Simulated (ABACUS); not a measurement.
A run of ABACUS 3.10.1:

Contents of INPUT:

```
INPUT_PARAMETERS
suffix              FeB2
calculation         scf
basis_type          lcao
pseudo_dir          ./
orbital_dir         ./
symmetry            1
dft_functional      pbe
ecutwfc             100
pseudo_rcut         10
nspin               2
nbands              17
ks_solver           genelpa
smearing_method     fd
smearing_sigma      0.00367493
scf_thr             1e-07
scf_nmax            100
mixing_type         broyden
mixing_beta         0.4
cal_force           1
cal_stress          1
out_mul             1
```

The input STRU:

```
ATOMIC_SPECIES
Fe 55.8450 Fe.upf
B 10.8100 B.upf

NUMERICAL_ORBITAL
Fe_confined-atom_7au_4s3p3d1f.orb
B_confined-atom_7au_3s3p2d1f.orb

LATTICE_CONSTANT
1.8897261246

LATTICE_VECTORS
3.0450000000 0.0000000000 0.0000000000
-1.5225000000 2.6370473545 0.0000000000
0.0000000000 0.0000000000 3.0350000000

ATOMIC_POSITIONS
Direct

Fe
0.0
1
0.0000000000 0.0000000000 0.0000000000 1 1 1 mag 3

B
0.0
2
0.6666666667 0.3333333333 0.5000000000 1 1 1 mag 0
0.3333333333 0.6666666667 0.5000000000 1 1 1 mag 0
```

File KPT:

```
K_POINTS
0
Gamma
10 10 9 0 0 0
```

Potentials or basis: PseudoDojo NC SR 0.4.1 PBE standard, TZDP LCAO (the cutoffs set its grid).

Run with:

```console
$ OMP_NUM_THREADS=1 mpirun -np 4 abacus > log
```

Hardware: 4 MPI ranks on AMD EPYC 7B13 (Zen 3), on a shared host.

Question: Estimate the wall time of this run.

Answer: Run time: 66 s on 4 MPI ranks on AMD EPYC 7B13 (Zen 3) (shared host), peak memory 0.76 GiB a rank. Counts: scf iterations 17, k points 70, bands 17, basis 93, ranks 4.
